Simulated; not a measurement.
**C2H2BrIO: one molecule under many settings**

Aim: run C2H2BrIO under a spread of inputs, and see what each costs and gives.

The runs use an electronic-structure code, Gaussian basis; the settings change from run to run.

1 further run of the same task is left out (for a known fault of the program).

## (1) The molecule

The structure was relaxed beforehand with PBE0-D4 in a triple-zeta def2 set. I takes a core potential in def2 sets; no spin-orbit term is included.

SMILES `BrC1(I)CO1`, 7 atoms, charge 0, spin multiplicity 1.

Atoms are counted from 1 here; the program's logs count them from 0.

Bond lengths: Br1–C2 1.920 Å, C2–I3 2.125 Å, C2–C4 1.454 Å, C2–O5 1.366 Å, C4–O5 1.439 Å, C4–H6 1.085 Å, C4–H7 1.085 Å. Angles: Br1–C2–I3 113.1°, Br1–C2–C4 119.6°, Br1–C2–O5 116.2°, I3–C2–C4 120.3°, I3–C2–O5 116.7°, C4–C2–O5 61.3°, C2–C4–O5 56.3°, C2–C4–H6 119.2°, C2–C4–H7 118.8°, O5–C4–H6 115.0°, O5–C4–H7 114.7°, H6–C4–H7 117.6°, C2–O5–C4 62.4°.

Coordinates:

```
atom     x (Å)     y (Å)     z (Å)
 Br1  -1.37367  -1.80929   0.14430
  C2   0.09052  -0.56663   0.13223
  I3   1.57608  -1.01572   1.58310
  C4  -0.13860   0.80839  -0.28284
  O5   0.53325  -0.17001  -1.09738
  H6   0.49908   1.59381   0.10976
  H7  -1.12537   1.09145  -0.63475
```

## (2) PBE0/def2-SVPD

This run has charge +1, multiplicity 2, D4 dispersion, high accuracy.

in.yaml reads:

```yaml
crystal:
  periodic: [false, false, false]
  atoms:
    - {symbol: Br, position_ang: [-1.373670, -1.809291, 0.144299]}
    - {symbol: C, position_ang: [0.090520, -0.566632, 0.132225]}
    - {symbol: I, position_ang: [1.576084, -1.015723, 1.583098]}
    - {symbol: C, position_ang: [-0.138603, 0.808393, -0.282840]}
    - {symbol: O, position_ang: [0.533253, -0.170006, -1.097384]}
    - {symbol: H, position_ang: [0.499082, 1.593808, 0.109755]}
    - {symbol: H, position_ang: [-1.125367, 1.091450, -0.634753]}
basis:
  gaussian: {orbitals: def2-SVPD}
total_charge: 1
magnetization: {spin_polarized: true, initial_magnetization: 1}
hamiltonian: {xc: {name: PBE0}, dispersion: d4}
accuracy: high
output: {forces: true}
```

On the command line:

```
$ dft run in.yaml --threads 4 --pin off --events-out ev --progress --plain --max-ram 10444MiB
```

Output:

```text
Functional definition: PBE0
  name "PBE0"
  cite "Adamo & Barone, J. Chem. Phys. 110, 6158 (1999) doi:10.1063/1.478522"
  cite "Perdew, Burke & Ernzerhof, Phys. Rev. Lett. 77, 3865 (1996) doi:10.1103/PhysRevLett.77.3865"
  parent pbe
  parameter a = 0.25
  parameter kappa = 0.804
  parameter beta = 0.06672455060314922
  exchange = (1 - a)*pbe_x(kappa = kappa, mu = beta*pi^2/3) + a*exact_x
  correlation = pbe_c(beta = beta)
3145 factors; integrals over basis functions are off by at most 4.5e-9 eV
mean field evaluation 1: about -82253.2219 eV, gradient 5.1e1 eV
mean field evaluation 2: about -82161.6172 eV, gradient 1.3e2 eV
mean field evaluation 4: about -82264.3273 eV, gradient 1.8e1 eV
mean field evaluation 8: about -82265.8306 eV, gradient 1.1e0 eV
mean field evaluation 16: about -82265.8405 eV, gradient 4.6e-2 eV
mean field evaluation 32: about -82265.8433 eV, gradient 3.0e-3 eV
mean field evaluation 64: about -82265.8433 eV, gradient 2.6e-7 eV
mean field evaluation 96: about -82265.6745 eV, gradient 5.2e-1 eV
mean field -82265.84329658 eV, -3023.2139793580 hartree, gradient 6.7e-8 eV, S^2 0.753828; 8 other end points of the search recorded, 0 dependent functions left out
the calculation of the forces begins
reference -82265.84330132 eV, -3023.2139795320 hartree; 41, 40 occupied and 114, 115 virtual orbitals, 3145 factors
Total energy: -82266.02178383 eV, -3023.2205386436 hartree
Atom 0 at    -1.373670    -1.809291     0.144299 Å, force     0.679876    -0.102256     0.497359 eV/Å
Atom 1 at     0.090520    -0.566632     0.132225 Å, force    -0.545061     0.569072    -1.509699 eV/Å
Atom 2 at     1.576084    -1.015723     1.583098 Å, force    -0.106817    -0.492003     0.207583 eV/Å
Atom 3 at    -0.138603     0.808393    -0.282840 Å, force     0.049496     0.084927     0.123155 eV/Å
Atom 4 at     0.533253    -0.170006    -1.097384 Å, force     0.035046    -0.460018     0.708912 eV/Å
Atom 5 at     0.499082     1.593808     0.109755 Å, force     0.146000     0.284907     0.052702 eV/Å
Atom 6 at    -1.125367     1.091450    -0.634753 Å, force    -0.258540     0.115372    -0.080013 eV/Å
Dipole moment:     0.068213     0.402637     0.250304 e Å
```

Run time: 45 s. Hardware: 4 threads of Intel Xeon Platinum 8259CL at 2.50GHz, shared host; peak memory 1.3 GiB.

Largest force 1.703 eV/Å, ⟨S²⟩ 0.754.

## (3) SVWN5/ANO-RCC-VTZP

This run has multiplicity 3, restricted open-shell orbitals, atoms shaken by 0.15 Å, a grid of angular degree 47.

in.yaml reads:

```yaml
crystal:
  periodic: [false, false, false]
  atoms:
    - {symbol: Br, position_ang: [-1.549118, -1.741775, 0.239031]}
    - {symbol: C, position_ang: [0.277204, -0.409581, 0.267832]}
    - {symbol: I, position_ang: [1.443862, -0.583171, 1.571775]}
    - {symbol: C, position_ang: [0.057272, 0.922794, -0.200864]}
    - {symbol: O, position_ang: [0.498657, -0.329319, -1.313222]}
    - {symbol: H, position_ang: [0.448614, 1.595655, 0.268350]}
    - {symbol: H, position_ang: [-1.165611, 1.212977, -0.676085]}
basis:
  gaussian: {orbitals: ANO-RCC-VTZP, final_grid: {core_spheres: 20, valence_spheres: 16, degree: 47}}
magnetization: {spin_polarized: false, initial_magnetization: 2}
hamiltonian: {xc: {name: SVWN5}}
```

Launched as before.

Output:

```text
Functional definition: SVWN5
  name "SVWN5"
  cite "Dirac, Proc. Camb. Phil. Soc. 26, 376 (1930) doi:10.1017/S0305004100016108"
  cite "Slater, Phys. Rev. 81, 385 (1951) doi:10.1103/PhysRev.81.385"
  cite "Vosko, Wilk & Nusair, Can. J. Phys. 58, 1200 (1980) doi:10.1139/p80-159"
  exchange = slater_x
  correlation = vwn5_c
1762 factors; their error is unknown
mean field evaluation 1: about -268356.3152 eV, gradient 1.0e2 eV
mean field evaluation 2: about -267945.8115 eV, gradient 3.1e2 eV
mean field evaluation 4: about -268319.9756 eV, gradient 1.5e2 eV
mean field evaluation 8: about -268380.9733 eV, gradient 2.5e1 eV
mean field evaluation 16: about -268380.7141 eV, gradient 2.3e1 eV
mean field evaluation 32: about -268383.0450 eV, gradient 2.5e-5 eV
mean field evaluation 64: about -268382.9393 eV, gradient 5.5e0 eV
mean field evaluation 96: about -268382.9581 eV, gradient 8.8e-1 eV
mean field evaluation 128: about -268344.8892 eV, gradient 6.7e1 eV
mean field -268383.04500724 eV, -9862.8949874542 hartree, gradient 4.4e-6 eV, S^2 2.000000; 11 other end points of the search recorded, 0 dependent functions left out
reference -268383.04506827 eV, -9862.8949896972 hartree; 56, 54 occupied and 173, 175 virtual orbitals, 1762 factors
Total energy: -268383.04506827 eV, -9862.8949896972 hartree
Relativity: scalar
```

Wall time 23 s (4 threads of Intel Xeon Platinum 8259CL at 2.50GHz, shared host); peak memory 0.87 GiB.

## (4) BLYP/def2-TZVPP

Options: charge -1, multiplicity 2, D4 dispersion.

in.yaml reads:

```yaml
crystal:
  periodic: [false, false, false]
  atoms:
    - {symbol: Br, position_ang: [-1.373670, -1.809291, 0.144299]}
    - {symbol: C, position_ang: [0.090520, -0.566632, 0.132225]}
    - {symbol: I, position_ang: [1.576084, -1.015723, 1.583098]}
    - {symbol: C, position_ang: [-0.138603, 0.808393, -0.282840]}
    - {symbol: O, position_ang: [0.533253, -0.170006, -1.097384]}
    - {symbol: H, position_ang: [0.499082, 1.593808, 0.109755]}
    - {symbol: H, position_ang: [-1.125367, 1.091450, -0.634753]}
basis:
  gaussian: {orbitals: def2-TZVPP}
total_charge: -1
magnetization: {spin_polarized: true, initial_magnetization: 1}
hamiltonian: {xc: {name: BLYP}, dispersion: d4}
```

The command is unchanged.

Output:

```text
Functional definition: BLYP
  name "BLYP"
  cite "Becke, Phys. Rev. A 38, 3098 (1988) doi:10.1103/PhysRevA.38.3098"
  cite "Lee, Yang & Parr, Phys. Rev. B 37, 785 (1988) doi:10.1103/PhysRevB.37.785"
  parameter beta = 0.0042
  parameter a = 0.04918
  parameter b = 0.132
  parameter c = 0.2533
  parameter d = 0.349
  exchange = b88_x(beta = beta)
  correlation = lyp_c(a = a, b = b, c = c, d = d)
1372 factors; their error is unknown
mean field evaluation 1: about -82296.0492 eV, gradient 2.8e1 eV
mean field evaluation 2: about -82291.3261 eV, gradient 4.1e1 eV
mean field evaluation 4: about -82299.1018 eV, gradient 3.2e0 eV
mean field evaluation 8: about -82299.1565 eV, gradient 2.4e-1 eV
mean field evaluation 16: about -82299.1100 eV, gradient 8.2e-3 eV
mean field -82299.11002514 eV, -3024.4365090835 hartree, gradient 6.6e-5 eV, S^2 0.751613; 1 other end points of the search recorded, 0 dependent functions left out
reference -82299.11033430 eV, -3024.4365204450 hartree; 42, 41 occupied and 177, 178 virtual orbitals, 1372 factors
Total energy: -82299.64488878 eV, -3024.4561649599 hartree
```

Run time: 3.9 s. Hardware: 4 threads of Intel Xeon Platinum 8259CL at 2.50GHz, shared host; peak memory 0.37 GiB.

⟨S²⟩ 0.752.

## (5) PBEsol/def2-mTZVP

Options: charge -1, multiplicity 2, atoms shaken by 0.15 Å, finite nuclei, D3(BJ) with three-body dispersion.

in.yaml reads:

```yaml
crystal:
  periodic: [false, false, false]
  atoms:
    - {symbol: Br, position_ang: [-1.366795, -1.519046, 0.099152]}
    - {symbol: C, position_ang: [0.142349, -0.353607, 0.236241]}
    - {symbol: I, position_ang: [1.630910, -1.035770, 1.730397]}
    - {symbol: C, position_ang: [-0.059671, 0.688042, -0.394295]}
    - {symbol: O, position_ang: [0.454207, -0.454358, -1.120323]}
    - {symbol: H, position_ang: [0.578007, 1.314556, 0.070064]}
    - {symbol: H, position_ang: [-0.986570, 0.812642, -0.818735]}
basis:
  gaussian: {orbitals: def2-mTZVP, nuclear_model: gaussian}
total_charge: -1
magnetization: {spin_polarized: true, initial_magnetization: 1}
hamiltonian: {xc: {name: PBEsol}, dispersion: d3bjatm}
output: {forces: true}
```

Launched as before.

Output:

```text
Functional definition: PBEsol
  name "PBEsol"
  cite "Perdew et al., Phys. Rev. Lett. 100, 136406 (2008) doi:10.1103/PhysRevLett.100.136406"
  cite "Perdew, Burke & Ernzerhof, Phys. Rev. Lett. 77, 3865 (1996) doi:10.1103/PhysRevLett.77.3865"
  parent pbesol
  exchange = pbesol_x
  correlation = pbesol_c
1287 factors; their error is unknown
mean field evaluation 1: about -82206.4674 eV, gradient 3.5e1 eV
mean field evaluation 2: about -82196.9226 eV, gradient 5.6e1 eV
mean field evaluation 4: about -82211.1834 eV, gradient 5.7e0 eV
mean field evaluation 8: about -82211.3106 eV, gradient 2.1e-1 eV
mean field evaluation 16: about -82211.2588 eV, gradient 5.9e-4 eV
mean field -82211.25882004 eV, -3021.2080368438 hartree, gradient 2.9e-5 eV, S^2 0.751673; 1 other end points of the search recorded, 0 dependent functions left out
the calculation of the forces begins
reference -82211.25885276 eV, -3021.2080380464 hartree; 42, 41 occupied and 98, 99 virtual orbitals, 1287 factors
Total energy: -82211.34943740 eV, -3021.2113669705 hartree
Atom 0 at    -1.366795    -1.519046     0.099152 Å, force    -3.237053    -2.312341     1.397763 eV/Å
Atom 1 at     0.142349    -0.353607     0.236241 Å, force    -0.578653   -12.925392     4.795264 eV/Å
Atom 2 at     1.630910    -1.035770     1.730397 Å, force     2.261705    -0.485402     2.017209 eV/Å
Atom 3 at    -0.059671     0.688042    -0.394295 Å, force    -1.933059     8.124664    -6.908686 eV/Å
Atom 4 at     0.454207    -0.454358    -1.120323 Å, force     3.416093     1.501731    -1.039018 eV/Å
Atom 5 at     0.578007     1.314556     0.070064 Å, force     2.595649     4.183999     0.241986 eV/Å
Atom 6 at    -0.986570     0.812642    -0.818735 Å, force    -2.524681     1.912740    -0.504518 eV/Å
Dipole moment:    -0.368497     0.385530    -0.190679 e Å
```

It took 2.9 s on 4 threads of Intel Xeon Platinum 8259CL at 2.50GHz, shared host; peak memory 0.25 GiB.

Largest force 13.798 eV/Å, ⟨S²⟩ 0.752.

[end of part 1 of 2]
